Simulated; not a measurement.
# CsBi2: bonding charge in real space, part 2 of 2

For CsBi2 at its listed geometry, this session asks how the density differs from that of free atoms, which states sit where, how the functional moves the density and how compression changes the bonding charge.

DFT LDA, scalar-relativistic, plane waves, PAW.

## 6. The cell at 94 % of its volume

Fractional coordinates and the k mesh are kept.

Contents of input.yaml:

```yaml
crystal:
  lattice:
    - [0.0, 4.779976863, 4.779976863]
    - [4.779976863, 0.0, 4.779976863]
    - [4.779976863, 4.779976863, 0.0]
  atoms:
    - { symbol: Cs, position: [0.5, 0.5, 0.5] }
    - { symbol: Cs, position: [0.75, 0.75, 0.75] }
    - { symbol: Bi, position: [0.625, 0.125, 0.125] }
    - { symbol: Bi, position: [0.125, 0.125, 0.125] }
    - { symbol: Bi, position: [0.125, 0.125, 0.625] }
    - { symbol: Bi, position: [0.125, 0.625, 0.125] }
basis:
  ecutwfc: 420
  fft_grid_basis: typed
kpoints:
  mp_grid: { grid: [6, 6, 6] }
hamiltonian:
  xc: lda
  pseudopotentials: { kind: paw }
scf:
  occupations: { method: gaussian, width: 0.05 }
output:
  forces: true
  stress: true
  eigenvalues: true
  bader: true
  write_density: true
  volumetric_format: npy
  elf: true
```

Started as:

```bash
$ dft run input.yaml --threads 2 --pin off --max-ram 4096MiB --backend cpu --events-out ev --progress --plain --runs-dir out
```

Log:

```text
Warning: RAYON_NUM_THREADS=2 ignored (pool sized by the plan → 2); use --threads N
Engine: dft, x86_64-unknown-linux-gnu
Pseudopotentials: kind: paw
Pseudopotential: Cs, paw, valence charge 9, recommended cutoff 420 eV (normal), Cs.paw
Pseudopotential: Bi, paw, valence charge 15, recommended cutoff 420 eV (normal), Bi.paw
Functional definition: SPW92
  exchange = slater_x
  correlation = pw_c
Crystal: 6 atoms, lattice volume = 218.428 Å³
Basis set: ecut = 420 eV, 4279 PW (Γ)
Bands: 47, of which v1, the nominal top of the filled ones, is band 39 counted from 1 (38 counted from 0)
Symmetry: 48 space group operations
Space group: Fd-3m (ITA 227), of the structure as read, at distance tolerance 6.0e-5 Å
k-points: 16 of 216
Non-local potential: Cs, projectors of the file, l = 0: 3, l = 1: 2, l = 2: 2, l = 3: 2
Non-local potential: Bi, projectors of the file, l = 0: 2, l = 1: 2, l = 2: 2, l = 3: 2
PAW form: soft (Blöchl's): semilocal exchange-correlation on the pseudo side does not see the compensation charge
PAW frozen core: Cs, regenerated for the run's functional, and the local potential with it (the file was generated under x = pbe(κ = 0.804, μ = 0.2195149727645171), c = pbe(β = 0.06672455060314922))
PAW frozen core: Bi, regenerated for the run's functional, and the local potential with it (the file was generated under x = pbe(κ = 0.804, μ = 0.2195149727645171), c = pbe(β = 0.06672455060314922))
PAW one-centre angular grid: Cs, 194 points (default); XC on 64 Gauss nodes
PAW one-centre angular grid: Bi, 590 points (default); XC on 64 Gauss nodes
Initial density: superposition of atomic densities (neutral atoms: chi_scale 0, normalization atom), corrected by the library's trained network
Initial wavefunctions: pseudopotential atomic-orbital guess
Functional: x = slater, c = lda
SCF iter   1: F=—  HF=-59355.739939 eV  |F-HF|=—  |Δ(HF+E_count)|=         —  Δρ=3.63e-3  dr2=2.34e-2  ethr=1.77e-3  ⟨swp⟩=9.6  Hψ=3594  notcnv=0  defer=5
preconditioner: auto → Resta (q_TF=auto, 2.298 Å⁻¹)  ε∞=3.7  [insulator: Δε(μ)=0.521 eV  Ē_g=8.964 eV  σ=0.050 eV  W_gap=1.00  n_scr=58 (ndim 8)  ℏωp=14.7 eV  f_vac=0.000  D(μ)=0.00/eV (n_scr^D=0)  ε∞_Penn≈3.7]
SCF iter   2: F=—  HF=-59355.735732 eV  |F-HF|=—  |Δ(HF+E_count)|=   4.21e-3  Δρ=1.70e-3  dr2=4.59e-3  ethr=3.01e-5  ⟨swp⟩=2.6  Hψ=1381  notcnv=0  defer=11
SCF iter   3: F=—  HF=-59355.734455 eV  |F-HF|=—  |Δ(HF+E_count)|=   1.28e-3  Δρ=2.03e-4  dr2=1.05e-4  ethr=5.88e-6  ⟨swp⟩=2.1  Hψ=1135  notcnv=0  defer=11
SCF iter   4: F=—  HF=-59355.734456 eV  |F-HF|=—  |Δ(HF+E_count)|=   1.01e-6  Δρ=4.23e-5  dr2=6.86e-6  ethr=1.34e-7  ⟨swp⟩=2.4  Hψ=1367  notcnv=0  defer=11
SCF iter   5: F=—  HF=-59355.734346 eV  |F-HF|=—  |Δ(HF+E_count)|=   1.09e-4  Δρ=1.55e-5  dr2=1.22e-6  ethr=8.79e-9  ⟨swp⟩=2.0  Hψ=1326  notcnv=0  defer=12
SCF iter   6: F=—  HF=-59355.734346 eV  |F-HF|=—  |Δ(HF+E_count)|=   1.98e-7  Δρ=3.92e-6  dr2=1.10e-7  ethr=1.56e-9  ⟨swp⟩=2.0  Hψ=840  notcnv=0  defer=12
SCF iter   7: F=-59355.734346 eV  HF=-59355.734346 eV  |F-HF|=1.27e-9  |Δ(HF+E_count)|=   3.07e-8  Δρ=5.29e-7  dr2=1.80e-9  ethr=1.28e-10  ⟨swp⟩=11.5  Hψ=3668  notcnv=0
SCF 1 converged in 7 iterations: F = -59355.734346 eV  dr2 = 1.80e-9
SCF converged after 7 iterations
Free energy (F): -59355.734346 eV
Harris-Foulkes:  -59355.734346 eV  (|F-HF|=1.27e-9)
Internal energy: -59355.734346 eV  (E = F + TS)
E sigma→0 (E₀):  -59355.734346 eV
Fermi energy:    9.046092 eV
--- Per-component energies (eV) ---
  E_band       = -495.110083
  E_kinetic    = 1503.175438
  E_local      = -7128.913582  (includes V_loc(G=0)·N_el)
  E_nonlocal   = 2317.366510
  E_hartree    = 2425.674746
  E_xc         = -950.264922
  E_vxc        = -835.380380  (∫ρ·V_xc dr)
  E_paw        = -51217.382808  (= ΣΔE_a)
  E_vpaw       = -1202.707644  (= ΣTr[D̂ρ^β])
  E_aug_tail   = -0.002107  (compensation charges beyond the density's cutoff)
  E_ewald      = -6305.909193
  E_core_change = 0.521573  (= ΣΔE_core)
  E_smearing   = -0.000000  (= −TS)
  E_closure    = 0.000000  (closes the sum)
  Σ components = -59355.734346   (vs F -59355.734346, Δ=0.00e0)
--- Forces (eV/Å), atoms counted from 1 ---
  atom   1  Cs     0.00000000     0.00000000     0.00000000
  atom   2  Cs    -0.00000000     0.00000000     0.00000000
  atom   3  Bi     0.00000000    -0.00000000     0.00000000
  atom   4  Bi     0.00000000    -0.00000000     0.00000000
  atom   5  Bi     0.00000000    -0.00000000     0.00000000
  atom   6  Bi     0.00000000    -0.00000000     0.00000000
  max |Σ_I F_I| component: 4.63e-18 eV/Å
--- Stress (GPa, compression-positive) ---
       -0.719749       0.000000      -0.000000
        0.000000      -0.719749      -0.000000
        0.000000      -0.000000      -0.719749
  P = ⅓ Tr σ = -0.7197 GPa (-7.197 kbar)
--- Band table (eV; the first three rows and the last of 16) ---
  k-point 0: bands = ["-13.5322", "-13.4506", "-13.4506", "-13.4506", "-13.4397", "-13.4397", "-13.3124", "-13.3124", "-13.3124", "-13.2845", "-13.2845", "-13.2845", "-13.2709", "-13.2709", "-13.2709", "-13.2619", "-13.2619", "-13.1936", "-13.1936", "-13.1936", "-13.0912", "-12.9528", "-3.3133", "-0.6475", "-0.6475", "-0.6475", "-0.0501", "-0.0501", "-0.0501", "0.2019", "0.2019", "0.2019", "4.0375", "6.2781", "6.2781", "6.2781", "6.7711", "6.7711", "10.9985", "11.8946", "11.8946", "11.8946", "12.8378", "12.8378", "12.8378", "13.1802", "13.1802"]
  k-point 1: bands = ["-13.5215", "-13.4470", "-13.4456", "-13.4456", "-13.4292", "-13.4292", "-13.3164", "-13.3095", "-13.3095", "-13.2968", "-13.2861", "-13.2861", "-13.2743", "-13.2743", "-13.2710", "-13.2633", "-13.2633", "-13.2063", "-13.2063", "-13.1936", "-13.0847", "-12.9563", "-3.2555", "-0.9593", "-0.6682", "-0.6682", "-0.0978", "-0.0978", "-0.0420", "0.2523", "0.2523", "0.3228", "4.4073", "6.2618", "6.3914", "6.3914", "6.9739", "6.9739", "11.0025", "11.0025", "11.3689", "11.9328", "12.1519", "12.6174", "12.9857", "12.9857", "13.1034"]
  k-point 2: bands = ["-13.5001", "-13.4423", "-13.4423", "-13.4306", "-13.3915", "-13.3915", "-13.3393", "-13.3160", "-13.3017", "-13.3017", "-13.3006", "-13.3006", "-13.2796", "-13.2796", "-13.2710", "-13.2650", "-13.2650", "-13.2349", "-13.2349", "-13.1936", "-13.0684", "-12.9662", "-3.1117", "-1.4616", "-0.6985", "-0.6985", "-0.1931", "-0.1931", "0.0403", "0.3447", "0.3447", "0.3776", "4.9673", "6.6150", "6.6150", "6.7616", "7.5743", "7.5743", "9.7047", "9.7047", "10.2030", "11.7539", "12.0135", "12.4239", "12.6865", "12.6865", "13.0839"]
  k-point 15: bands = ["-13.4449", "-13.4449", "-13.4125", "-13.4125", "-13.3613", "-13.3613", "-13.3485", "-13.3485", "-13.3117", "-13.3117", "-13.3026", "-13.3026", "-13.2873", "-13.2873", "-13.2759", "-13.2759", "-13.2648", "-13.2648", "-13.2373", "-13.2373", "-13.0118", "-13.0118", "-2.4618", "-2.4618", "-0.9676", "-0.9676", "-0.0032", "-0.0032", "0.2748", "0.2748", "0.4339", "0.4339", "6.2610", "6.2610", "7.2577", "7.2577", "8.3100", "8.3100", "8.6460", "8.6460", "9.9063", "9.9063", "11.7762", "11.7762", "12.3472", "12.3472", "13.0164"]
--- Bader charges: 6 sites ---
  site symbol  charge [e]  shift [e]
     0     Cs      0.5951     0.0000
     1     Cs      0.5951     0.0000
     2     Bi     -0.2976     0.0000
     3     Bi     -0.2976     0.0000
     4     Bi     -0.2975     0.0000
     5     Bi     -0.2976     0.0000
  estimated error of the sums over rays = 1.4e-4 e
```

Run time: 46 s. Hardware: 2 threads of Intel Xeon at 2.50GHz (Skylake/Cascade Lake), shared host; peak memory 0.56 GiB.

Deformation density at this volume.

Deformation density in a lattice plane of the grid's cell (edges 6.76 and 6.76 Å, at 0.125 of the third edge), which holds Bi.

Ten even steps from '0' (-24.91 × 10⁻³ e/Å³) to '9' (17.54 × 10⁻³ e/Å³):
```
555566777788877777655555
567888877777777777888765
335899987666556667899974
212589987655545556789975
322357887654444445678875
312226777654443344567776
401201677655433334456777
610210377765443333445677
762221367776544333445677
875322357887654444445678
998521257998765554555678
999853347999876665566678
888876556788877777777777
766555555555667777888777
533322455422333567899877
300221256531220025799976
311222247753221212468975
222211357986421212235774
212100367999752002213565
422333577899877533322455
```
Columns run along the first of these edges and rows up along the second, over one cell in 24 and 20 even steps from the bottom left corner. Atoms in the plane (fractional): Bi at (0.63, 0.12), Bi at (0.13, 0.12), Bi at (0.12, 0.62).

Bi–Bi (3.38 Å): Δρ is +0.01 e/Å³ at the midpoint.
Bi–Cs (3.96 Å): Δρ is about zero at the midpoint.
Cs–Cs (4.14 Å): Δρ is −0.009 e/Å³ at the midpoint.
Outside the cores the largest gain is 0.02 e/Å³, 1.7 Å from a Bi nucleus, and the largest loss 0.02 e/Å³, at the edge of the Bi core regions.
The rearranged charge, half the integral of |Δρ|, is about 0.10 e an atom.
Bader charges: Cs +0.59 and Bi −0.30 e.

## 7. Outcome

This closing draws on all 2 parts.

| quantity | value |
| --- | --- |
| gap on the mesh | none (metal) |
| pressure | -2.5 GPa |
| Bader charges | Cs +0.61, Bi -0.31 e |
| the states at the Fermi level | Bi 6p (over 95 %) |
| with PBEsol | gap none (metal), -1.4 GPa, 46 s against 46 s |
| at 94 % volume | -0.7 GPa, gap none (metal), Bader Cs +0.59, Bi -0.30 e |

Bi–Cs (4.05 Å): Δρ is about zero at the midpoint. Cs–Cs (4.23 Å): Δρ is −0.009 e/Å³ at the midpoint. Spin-orbit coupling is left out for Bi.
